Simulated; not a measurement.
# GaNH₂ (singlet): PBE, r2SCAN, PBE0, B3LYP, wB97M-V, B2PLYP, RPA-PBE over vertical spin and charge gaps, cc-pVDZ

Aim: run GaNH₂ (singlet) with these functionals over vertical spin and charge gaps, and hold them against the top wave-function level at the same points.

Method: cc-pVDZ, all electrons in the functionals, frozen cores in the correlation of double hybrids and RPA; program: unnamed code, Gaussian basis.

Plan: PBE, r2SCAN, PBE0, B3LYP, wB97M-V, B2PLYP, RPA-PBE, at charge 0, singlet; charge 0, triplet; charge 1, doublet.

9 further runs of the same task are left out: 5 for a known fault of the program, 4 set aside as unsound or not needed.

**1. The geometry**

The geometry is a PBE0/def2-TZVP stationary point (not a proven minimum). No spin-orbit coupling is included. The filled d shell of Ga may be among the frozen orbitals whatever the setting's name suggests; the logs give the count.

4 atoms, charge 0, spin multiplicity 1.

Atoms are counted from 1 here; the program's logs count them from 0.

Bond lengths: N1–Ga2 1.692 Å, N1–H3 1.013 Å, Ga2–H4 1.530 Å. Angles: Ga2–N1–H3 122.2°, N1–Ga2–H4 164.2°.

No dispersion term is added; wB97M-V holds VV10 nonlocal correlation. B3LYP takes the VWN-RPA correlation.

The geometry shown and the zero of energy belong to the point charge 0, singlet. The yardstick, RCCSDTQ, and other wave-function levels (R restricted, U unrestricted, valence and pair active spaces) come from earlier runs.

**2. PBE, charge 0, singlet**

File in.yaml:

```yaml
crystal:
  periodic: [false, false, false]
  atoms:
    - {symbol: N, position_ang: [0.000000, -0.153152, 1.398194]}
    - {symbol: Ga, position_ang: [0.000000, 0.024866, -0.284267]}
    - {symbol: H, position_ang: [0.000000, 0.642469, 2.025804]}
    - {symbol: H, position_ang: [0.000000, -0.234291, -1.791777]}
basis:
  gaussian: {orbitals: cc-pVDZ}
magnetization: {spin_polarized: true, initial_magnetization: 0}
hamiltonian: {xc: {name: PBE}}
output: {orbitals: {seedname: orbitals}}
```

Started as:

```console
$ dft run in.yaml --threads 1 --pin off --events-out ev --progress --plain --max-ram 4096MiB --backend cpu
```

The program printed:

```text
Functional definition: PBE
  name "PBE"
  cite "Perdew, Burke & Ernzerhof, Phys. Rev. Lett. 77, 3865 (1996) doi:10.1103/PhysRevLett.77.3865"
  parent pbe
  parameter kappa = 0.804
  parameter beta = 0.06672455060314922
  exchange = pbe_x(kappa = kappa, mu = beta*pi^2/3)
  correlation = pbe_c(beta = beta)
548 factors; integrals over basis functions are off by at most 1.1e-3 eV
mean field evaluation 1: about -53873.3588 eV, gradient 5.6e1 eV
mean field evaluation 2: about -53745.6978 eV, gradient 1.1e2 eV
mean field evaluation 4: about -53886.2362 eV, gradient 1.7e1 eV
mean field evaluation 8: about -53888.3110 eV, gradient 2.7e-1 eV
mean field evaluation 16: about -53888.3086 eV, gradient 1.2e-5 eV
mean field -53888.30861597 eV, -1980.3588148295 hartree, gradient 1.2e-5 eV, S^2 0.000000; 0 other end points of the search recorded, 0 dependent functions left out
reference -53888.30864870 eV, -1980.3588160321 hartree; 20, 20 occupied and 31, 31 virtual orbitals, 548 factors
Total energy: -53888.30864870 eV, -1980.3588160321 hartree
```

Wall time 1.1 s (1 thread of AMD EPYC 7R13, shared host).

From the report: ⟨S²⟩ of the determinant 0.000 (pure singlet: 0.00).

**3. PBE, charge 0, triplet**

in.yaml: that of step 2 with these lines changed.

```diff
@@ -9,3 +9,3 @@
   gaussian: {orbitals: cc-pVDZ}
-magnetization: {spin_polarized: true, initial_magnetization: 0}
+magnetization: {spin_polarized: true, initial_magnetization: 2}
 hamiltonian: {xc: {name: PBE}}
```

The command is unchanged.

The program printed, shortened:

```text
Functional definition: PBE
  name "PBE"
  cite "Perdew, Burke & Ernzerhof, Phys. Rev. Lett. 77, 3865 (1996) doi:10.1103/PhysRevLett.77.3865"
  parent pbe
[...]
548 factors; integrals over basis functions are off by at most 1.1e-3 eV
[...]
mean field -53885.03470630 eV, -1980.2385008684 hartree, gradient 9.4e-6 eV, S^2 2.002896; 18 other end points of the search recorded, 0 dependent functions left out
reference -53885.03474243 eV, -1980.2385021958 hartree; 21, 19 occupied and 30, 32 virtual orbitals, 548 factors
Total energy: -53885.03474243 eV, -1980.2385021958 hartree
```

It took 8 s on 1 thread of AMD EPYC 7R13, shared host.

From the report: ⟨S²⟩ of the determinant 2.003 (pure triplet: 2.00).

From charge 0, singlet: +3.274 eV.

**4. PBE, charge 1, doublet**

in.yaml: that of step 3 with these lines changed.

```diff
@@ -9,3 +9,4 @@
   gaussian: {orbitals: cc-pVDZ}
-magnetization: {spin_polarized: true, initial_magnetization: 2}
+total_charge: 1
+magnetization: {spin_polarized: true, initial_magnetization: 1}
 hamiltonian: {xc: {name: PBE}}
```

The command is unchanged.

The program printed:

```text
Functional definition: PBE
  name "PBE"
  cite "Perdew, Burke & Ernzerhof, Phys. Rev. Lett. 77, 3865 (1996) doi:10.1103/PhysRevLett.77.3865"
  parent pbe
  parameter kappa = 0.804
  parameter beta = 0.06672455060314922
  exchange = pbe_x(kappa = kappa, mu = beta*pi^2/3)
  correlation = pbe_c(beta = beta)
547 factors; integrals over basis functions are off by at most 1.1e-3 eV
mean field evaluation 1: about -53837.4517 eV, gradient 8.4e1 eV
mean field evaluation 2: about -53607.2197 eV, gradient 1.3e2 eV
mean field evaluation 4: about -53863.0495 eV, gradient 4.9e1 eV
mean field evaluation 8: about -53879.4474 eV, gradient 4.6e-1 eV
mean field evaluation 16: about -53879.4458 eV, gradient 4.7e-5 eV
mean field evaluation 32: about -53878.7337 eV, gradient 3.1e-1 eV
mean field -53879.44578332 eV, -1980.0331117370 hartree, gradient 4.7e-5 eV, S^2 0.753844; 4 other end points of the search recorded, 0 dependent functions left out
reference -53879.44581737 eV, -1980.0331129884 hartree; 20, 19 occupied and 31, 32 virtual orbitals, 547 factors
Total energy: -53879.44581737 eV, -1980.0331129884 hartree
```

It took 2.6 s on 1 thread of AMD EPYC 7R13, shared host.

From the report: ⟨S²⟩ of the determinant 0.754 (pure doublet: 0.75).

From charge 0, singlet: +8.863 eV.

**5. r2SCAN, charge 0, singlet**

in.yaml: that of step 4 with these lines changed.

```diff
@@ -9,5 +9,4 @@
   gaussian: {orbitals: cc-pVDZ}
-total_charge: 1
-magnetization: {spin_polarized: true, initial_magnetization: 1}
-hamiltonian: {xc: {name: PBE}}
-output: {orbitals: {seedname: orbitals}}
+magnetization: {spin_polarized: true, initial_magnetization: 0}
+hamiltonian: {xc: {name: r2SCAN}}
+output: {forces: true}
```

Launched as before.

The program printed, shortened:

```text
Functional definition: r2SCAN
  name "r2SCAN"
  cite "Furness, Kaplan, Ning, Perdew & Sun, J. Phys. Chem. Lett. 11, 8208 (2020) doi:10.1021/acs.jpclett.0c02405"
  cite "Furness, Kaplan, Ning, Perdew & Sun, J. Phys. Chem. Lett. 11, 9248 (2020) doi:10.1021/acs.jpclett.0c03077"
  parent r2scan
[...]
548 factors; integrals over basis functions are off by at most 1.1e-3 eV
[...]
mean field -53896.77670116 eV, -1980.6700112202 hartree, gradient 8.9e-6 eV, S^2 0.000000; 1 other end points of the search recorded, 0 dependent functions left out
[...]
reference -53896.77671412 eV, -1980.6700116964 hartree; 20, 20 occupied and 31, 31 virtual orbitals, 548 factors
Total energy: -53896.77671412 eV, -1980.6700116964 hartree
Atom 0 at     0.000000    -0.153152     1.398194 Å, force     0.000000    -0.468678    -0.073666 eV/Å
Atom 1 at     0.000000     0.024866    -0.284267 Å, force     0.000000     0.149800    -0.246675 eV/Å
Atom 2 at     0.000000     0.642469     2.025804 Å, force    -0.000000     0.379350     0.283843 eV/Å
Atom 3 at     0.000000    -0.234291    -1.791777 Å, force    -0.000000    -0.060472     0.036498 eV/Å
Dipole moment:    -0.000000     0.240866    -0.448145 e Å
```

Run time: 2.9 s. Hardware: 1 thread of AMD EPYC 7R13, shared host.

From the report: ⟨S²⟩ of the determinant 0.000 (pure singlet: 0.00).

**6. r2SCAN, charge 0, triplet**

in.yaml: that of step 5 with these lines changed.

```diff
@@ -9,3 +9,3 @@
   gaussian: {orbitals: cc-pVDZ}
-magnetization: {spin_polarized: true, initial_magnetization: 0}
+magnetization: {spin_polarized: true, initial_magnetization: 2}
 hamiltonian: {xc: {name: r2SCAN}}
```

The command is unchanged.

The program printed, shortened:

```text
Functional definition: r2SCAN
  name "r2SCAN"
  cite "Furness, Kaplan, Ning, Perdew & Sun, J. Phys. Chem. Lett. 11, 8208 (2020) doi:10.1021/acs.jpclett.0c02405"
  cite "Furness, Kaplan, Ning, Perdew & Sun, J. Phys. Chem. Lett. 11, 9248 (2020) doi:10.1021/acs.jpclett.0c03077"
  parent r2scan
[...]
548 factors; integrals over basis functions are off by at most 1.1e-3 eV
[...]
mean field -53893.81988203 eV, -1980.5613501215 hartree, gradient 7.1e-8 eV, S^2 2.006211; 18 other end points of the search recorded, 0 dependent functions left out
[...]
reference -53893.81989588 eV, -1980.5613506303 hartree; 21, 19 occupied and 30, 32 virtual orbitals, 548 factors
WARN: the results are in doubt because the forces break the atoms' symmetry
Total energy: -53893.81989588 eV, -1980.5613506303 hartree
Atom 0 at     0.000000    -0.153152     1.398194 Å, force    -0.042100    -2.592222     5.193343 eV/Å
Atom 1 at     0.000000     0.024866    -0.284267 Å, force     0.315029     3.346367    -4.996609 eV/Å
Atom 2 at     0.000000     0.642469     2.025804 Å, force    -0.089222     0.607918    -0.034365 eV/Å
Atom 3 at     0.000000    -0.234291    -1.791777 Å, force    -0.183707    -1.362063    -0.162368 eV/Å
Dipole moment:    -0.075186    -0.103673     0.135971 e Å
In doubt: the forces break the atoms' symmetry
```

Run time: 25 s. Hardware: 1 thread of AMD EPYC 7R13, shared host.

From the report: ⟨S²⟩ of the determinant 2.006 (pure triplet: 2.00). Mind the lines of doubt at the end of the log.

From charge 0, singlet: +2.957 eV.

**7. r2SCAN, charge 1, doublet**

in.yaml: that of step 6 with these lines changed.

```diff
@@ -9,3 +9,4 @@
   gaussian: {orbitals: cc-pVDZ}
-magnetization: {spin_polarized: true, initial_magnetization: 2}
+total_charge: 1
+magnetization: {spin_polarized: true, initial_magnetization: 1}
 hamiltonian: {xc: {name: r2SCAN}}
```

The command is unchanged.

The program printed, shortened:

```text
Functional definition: r2SCAN
  name "r2SCAN"
  cite "Furness, Kaplan, Ning, Perdew & Sun, J. Phys. Chem. Lett. 11, 8208 (2020) doi:10.1021/acs.jpclett.0c02405"
  cite "Furness, Kaplan, Ning, Perdew & Sun, J. Phys. Chem. Lett. 11, 9248 (2020) doi:10.1021/acs.jpclett.0c03077"
  parent r2scan
[...]
547 factors; integrals over basis functions are off by at most 1.1e-3 eV
[...]
mean field -53888.11695690 eV, -1980.3517714884 hartree, gradient 1.7e-5 eV, S^2 0.756406; 3 other end points of the search recorded, 0 dependent functions left out
[...]
reference -53888.11696993 eV, -1980.3517719672 hartree; 20, 19 occupied and 31, 32 virtual orbitals, 547 factors
Total energy: -53888.11696993 eV, -1980.3517719672 hartree
Atom 0 at     0.000000    -0.153152     1.398194 Å, force    -0.000000    -0.743055     2.959557 eV/Å
Atom 1 at     0.000000     0.024866    -0.284267 Å, force     0.000000     0.046331    -3.950918 eV/Å
Atom 2 at     0.000000     0.642469     2.025804 Å, force    -0.000000     0.575195     0.774607 eV/Å
Atom 3 at     0.000000    -0.234291    -1.791777 Å, force    -0.000000     0.121530     0.216754 eV/Å
Dipole moment:    -0.000000     0.293029    -0.103949 e Å
```

Wall time 6 s (1 thread of AMD EPYC 7R13, shared host).

From the report: ⟨S²⟩ of the determinant 0.756 (pure doublet: 0.75).

From charge 0, singlet: +8.660 eV.

**8. PBE0, charge 0, singlet**

in.yaml: that of step 7 with these lines changed.

```diff
@@ -9,5 +9,4 @@
   gaussian: {orbitals: cc-pVDZ}
-total_charge: 1
-magnetization: {spin_polarized: true, initial_magnetization: 1}
-hamiltonian: {xc: {name: r2SCAN}}
-output: {forces: true}
+magnetization: {spin_polarized: true, initial_magnetization: 0}
+hamiltonian: {xc: {name: PBE0}}
+output: {forces: true, orbitals: {seedname: orbitals}}
```

Launched as before.

The program printed, shortened:

```text
Functional definition: PBE0
  name "PBE0"
  cite "Adamo & Barone, J. Chem. Phys. 110, 6158 (1999) doi:10.1063/1.478522"
  cite "Perdew, Burke & Ernzerhof, Phys. Rev. Lett. 77, 3865 (1996) doi:10.1103/PhysRevLett.77.3865"
  parent pbe
[...]
548 factors; integrals over basis functions are off by at most 1.1e-3 eV
[...]
mean field -53889.20853447 eV, -1980.3918862243 hartree, gradient 8.9e-6 eV, S^2 0.000000; 0 other end points of the search recorded, 0 dependent functions left out
[...]
reference -53889.20855890 eV, -1980.3918871222 hartree; 20, 20 occupied and 31, 31 virtual orbitals, 548 factors
Total energy: -53889.20855890 eV, -1980.3918871222 hartree
Atom 0 at     0.000000    -0.153152     1.398194 Å, force    -0.000000    -0.343829    -0.083826 eV/Å
Atom 1 at     0.000000     0.024866    -0.284267 Å, force     0.000000     0.087065    -0.084110 eV/Å
Atom 2 at     0.000000     0.642469     2.025804 Å, force    -0.000000     0.297922     0.228556 eV/Å
Atom 3 at     0.000000    -0.234291    -1.791777 Å, force    -0.000000    -0.041158    -0.060620 eV/Å
Dipole moment:    -0.000000     0.260820    -0.489960 e Å
```

Wall time 1.6 s (1 thread of AMD EPYC 7R13, shared host).

From the report: ⟨S²⟩ of the determinant 0.000 (pure singlet: 0.00).

**9. PBE0, charge 0, triplet**

in.yaml: that of step 8 with these lines changed.

```diff
@@ -9,3 +9,3 @@
   gaussian: {orbitals: cc-pVDZ}
-magnetization: {spin_polarized: true, initial_magnetization: 0}
+magnetization: {spin_polarized: true, initial_magnetization: 2}
 hamiltonian: {xc: {name: PBE0}}
```

Launched as before.

The program printed, shortened:

```text
Functional definition: PBE0
  name "PBE0"
  cite "Adamo & Barone, J. Chem. Phys. 110, 6158 (1999) doi:10.1063/1.478522"
  cite "Perdew, Burke & Ernzerhof, Phys. Rev. Lett. 77, 3865 (1996) doi:10.1103/PhysRevLett.77.3865"
  parent pbe
[...]
548 factors; integrals over basis functions are off by at most 1.1e-3 eV
[...]
mean field -53886.30904919 eV, -1980.2853321055 hartree, gradient 7.4e-6 eV, S^2 2.004117; 4 other end points of the search recorded, 0 dependent functions left out
[...]
reference -53886.30907628 eV, -1980.2853331012 hartree; 21, 19 occupied and 30, 32 virtual orbitals, 548 factors
Total energy: -53886.30907628 eV, -1980.2853331012 hartree
Atom 0 at     0.000000    -0.153152     1.398194 Å, force    -0.000000    -2.599332     5.329404 eV/Å
Atom 1 at     0.000000     0.024866    -0.284267 Å, force     0.000000     3.422798    -4.935189 eV/Å
Atom 2 at     0.000000     0.642469     2.025804 Å, force    -0.000000     0.573410    -0.109815 eV/Å
Atom 3 at     0.000000    -0.234291    -1.791777 Å, force    -0.000000    -1.396877    -0.284400 eV/Å
Dipole moment:    -0.000000    -0.120078     0.119936 e Å
```

Wall time 3.2 s (1 thread of AMD EPYC 7R13, shared host).

From the report: ⟨S²⟩ of the determinant 2.004 (pure triplet: 2.00).

From charge 0, singlet: +2.899 eV.

**10. PBE0, charge 1, doublet**

in.yaml: that of step 9 with these lines changed.

```diff
@@ -9,3 +9,4 @@
   gaussian: {orbitals: cc-pVDZ}
-magnetization: {spin_polarized: true, initial_magnetization: 2}
+total_charge: 1
+magnetization: {spin_polarized: true, initial_magnetization: 1}
 hamiltonian: {xc: {name: PBE0}}
```

Same command.

The program printed, shortened:

```text
Functional definition: PBE0
  name "PBE0"
  cite "Adamo & Barone, J. Chem. Phys. 110, 6158 (1999) doi:10.1063/1.478522"
  cite "Perdew, Burke & Ernzerhof, Phys. Rev. Lett. 77, 3865 (1996) doi:10.1103/PhysRevLett.77.3865"
  parent pbe
[...]
547 factors; integrals over basis functions are off by at most 1.1e-3 eV
[...]
mean field -53880.65458815 eV, -1980.0775344952 hartree, gradient 3.8e-5 eV, S^2 0.754715; 3 other end points of the search recorded, 0 dependent functions left out
[...]
reference -53880.65461374 eV, -1980.0775354357 hartree; 20, 19 occupied and 31, 32 virtual orbitals, 547 factors
Total energy: -53880.65461374 eV, -1980.0775354357 hartree
Atom 0 at     0.000000    -0.153152     1.398194 Å, force    -0.000000    -0.689933     3.064395 eV/Å
Atom 1 at     0.000000     0.024866    -0.284267 Å, force     0.000000     0.028512    -3.906369 eV/Å
Atom 2 at     0.000000     0.642469     2.025804 Å, force    -0.000000     0.531434     0.723836 eV/Å
Atom 3 at     0.000000    -0.234291    -1.791777 Å, force    -0.000000     0.129987     0.118138 eV/Å
Dipole moment:    -0.000000     0.307153    -0.124344 e Å
```

Wall time 3.5 s (1 thread of AMD EPYC 7R13, shared host).

From the report: ⟨S²⟩ of the determinant 0.755 (pure doublet: 0.75).

From charge 0, singlet: +8.554 eV.

**11. B3LYP, charge 0, singlet**

in.yaml: that of step 10 with these lines changed.

```diff
@@ -9,5 +9,3 @@
   gaussian: {orbitals: cc-pVDZ}
-total_charge: 1
-magnetization: {spin_polarized: true, initial_magnetization: 1}
-hamiltonian: {xc: {name: PBE0}}
-output: {forces: true, orbitals: {seedname: orbitals}}
+magnetization: {spin_polarized: true, initial_magnetization: 0}
+hamiltonian: {xc: {name: B3LYP}}
```

Same command.

The program printed, shortened:

```text
Functional definition: B3LYP
  name "B3LYP"
  cite "Stephens, Devlin, Chabalowski & Frisch, J. Phys. Chem. 98, 11623 (1994) doi:10.1021/j100096a001"
  cite "Becke, Phys. Rev. A 38, 3098 (1988) doi:10.1103/PhysRevA.38.3098"
  cite "Lee, Yang & Parr, Phys. Rev. B 37, 785 (1988) doi:10.1103/PhysRevB.37.785"
  cite "Vosko, Wilk & Nusair, Can. J. Phys. 58, 1200 (1980) doi:10.1139/p80-159"
[...]
548 factors; integrals over basis functions are off by at most 1.1e-3 eV
[...]
mean field -53899.34002265 eV, -1980.7642115477 hartree, gradient 2.9e-5 eV, S^2 0.000000; 0 other end points of the search recorded, 0 dependent functions left out
reference -53899.34022095 eV, -1980.7642188350 hartree; 20, 20 occupied and 31, 31 virtual orbitals, 548 factors
Total energy: -53899.34022095 eV, -1980.7642188350 hartree
```

Run time: 1.4 s. Hardware: 1 thread of AMD EPYC 7R13, shared host.

From the report: ⟨S²⟩ of the determinant 0.000 (pure singlet: 0.00).

**12. B3LYP, charge 0, triplet**

in.yaml: that of step 11 with these lines changed.

```diff
@@ -9,3 +9,3 @@
   gaussian: {orbitals: cc-pVDZ}
-magnetization: {spin_polarized: true, initial_magnetization: 0}
+magnetization: {spin_polarized: true, initial_magnetization: 2}
 hamiltonian: {xc: {name: B3LYP}}
```

Same command.

The program printed, shortened:

```text
Functional definition: B3LYP
  name "B3LYP"
  cite "Stephens, Devlin, Chabalowski & Frisch, J. Phys. Chem. 98, 11623 (1994) doi:10.1021/j100096a001"
  cite "Becke, Phys. Rev. A 38, 3098 (1988) doi:10.1103/PhysRevA.38.3098"
  cite "Lee, Yang & Parr, Phys. Rev. B 37, 785 (1988) doi:10.1103/PhysRevB.37.785"
  cite "Vosko, Wilk & Nusair, Can. J. Phys. 58, 1200 (1980) doi:10.1139/p80-159"
[...]
548 factors; integrals over basis functions are off by at most 1.1e-3 eV
[...]
mean field -53896.31455807 eV, -1980.6530277750 hartree, gradient 8.9e-6 eV, S^2 2.003681; 7 other end points of the search recorded, 0 dependent functions left out
reference -53896.31475681 eV, -1980.6530350787 hartree; 21, 19 occupied and 30, 32 virtual orbitals, 548 factors
Total energy: -53896.31475681 eV, -1980.6530350787 hartree
```

Wall time 3.7 s (1 thread of AMD EPYC 7R13, shared host).

From the report: ⟨S²⟩ of the determinant 2.004 (pure triplet: 2.00).

From charge 0, singlet: +3.025 eV.

**13. B3LYP, charge 1, doublet**

in.yaml: that of step 12 with these lines changed.

```diff
@@ -9,3 +9,4 @@
   gaussian: {orbitals: cc-pVDZ}
-magnetization: {spin_polarized: true, initial_magnetization: 2}
+total_charge: 1
+magnetization: {spin_polarized: true, initial_magnetization: 1}
 hamiltonian: {xc: {name: B3LYP}}
```

Launched as before.

The program printed, shortened:

```text
Functional definition: B3LYP
  name "B3LYP"
  cite "Stephens, Devlin, Chabalowski & Frisch, J. Phys. Chem. 98, 11623 (1994) doi:10.1021/j100096a001"
  cite "Becke, Phys. Rev. A 38, 3098 (1988) doi:10.1103/PhysRevA.38.3098"
  cite "Lee, Yang & Parr, Phys. Rev. B 37, 785 (1988) doi:10.1103/PhysRevB.37.785"
  cite "Vosko, Wilk & Nusair, Can. J. Phys. 58, 1200 (1980) doi:10.1139/p80-159"
[...]
547 factors; integrals over basis functions are off by at most 1.1e-3 eV
[...]
mean field -53890.64538800 eV, -1980.4446896176 hartree, gradient 2.3e-5 eV, S^2 0.754455; 3 other end points of the search recorded, 0 dependent functions left out
reference -53890.64558059 eV, -1980.4446966952 hartree; 20, 19 occupied and 31, 32 virtual orbitals, 547 factors
Total energy: -53890.64558059 eV, -1980.4446966952 hartree
```

Run time: 3.2 s. Hardware: 1 thread of AMD EPYC 7R13, shared host.

From the report: ⟨S²⟩ of the determinant 0.754 (pure doublet: 0.75).

From charge 0, singlet: +8.695 eV.

**14. wB97M-V, charge 0, singlet**

in.yaml: that of step 13 with these lines changed.

```diff
@@ -9,4 +9,4 @@
   gaussian: {orbitals: cc-pVDZ}
-total_charge: 1
-magnetization: {spin_polarized: true, initial_magnetization: 1}
-hamiltonian: {xc: {name: B3LYP}}
+magnetization: {spin_polarized: true, initial_magnetization: 0}
+hamiltonian: {xc: {name: wB97M-V}}
+output: {forces: true, orbitals: {seedname: orbitals}}
```

Launched as before.

The program printed, shortened:

```text
Functional definition: wB97M-V
  name "wB97M-V"
  cite "Mardirossian & Head-Gordon, J. Chem. Phys. 144, 214110 (2016) doi:10.1063/1.4952647"
  cite "Becke, J. Chem. Phys. 107, 8554 (1997) doi:10.1063/1.475007"
  cite "Vydrov & Van Voorhis, J. Chem. Phys. 133, 244103 (2010) doi:10.1063/1.3521275"
  # Of w^i u^j: cxij and so on, Table III.
[...]
  gx(w, u) = 1 - cx + cx01*u + cx10*w
  gss(w, u) = css00 + css04*u^4 + css10*w + css20*w^2 + css43*w^4*u^3
  gos(w, u) = cos00 + cos10*w + (cos20 + cos21*u)*w^2 + (cos60 + cos61*u)*w^6
[...]
      + integral(e_c_pw_mod_opposite_spin*gos(b97_w_opposite, b97_u_opposite)) + vv10(b, c)
548 factors; integrals over basis functions are off by at most 1.1e-3 eV
151 factors; integrals over basis functions are off by at most 7.1e-6 eV
[...]
mean field -53894.37381181 eV, -1980.5817066654 hartree, gradient 6.6e-5 eV, S^2 0.000000; 0 other end points of the search recorded, 0 dependent functions left out
[...]
reference -53894.37385029 eV, -1980.5817080795 hartree; 20, 20 occupied and 31, 31 virtual orbitals, 548 factors
Total energy: -53894.37385029 eV, -1980.5817080795 hartree
Atom 0 at     0.000000    -0.153152     1.398194 Å, force    -0.000000    -0.256396    -0.302542 eV/Å
Atom 1 at     0.000000     0.024866    -0.284267 Å, force     0.000000    -0.026285    -0.020799 eV/Å
Atom 2 at     0.000000     0.642469     2.025804 Å, force     0.000000     0.273915     0.248764 eV/Å
Atom 3 at     0.000000    -0.234291    -1.791777 Å, force    -0.000000     0.008766     0.074577 eV/Å
Dipole moment:    -0.000000     0.270332    -0.517495 e Å
```

It took 6 s on 1 thread of AMD EPYC 7R13, shared host.

From the report: ⟨S²⟩ of the determinant 0.000 (pure singlet: 0.00).

(Part 1 of 2 ends here.)
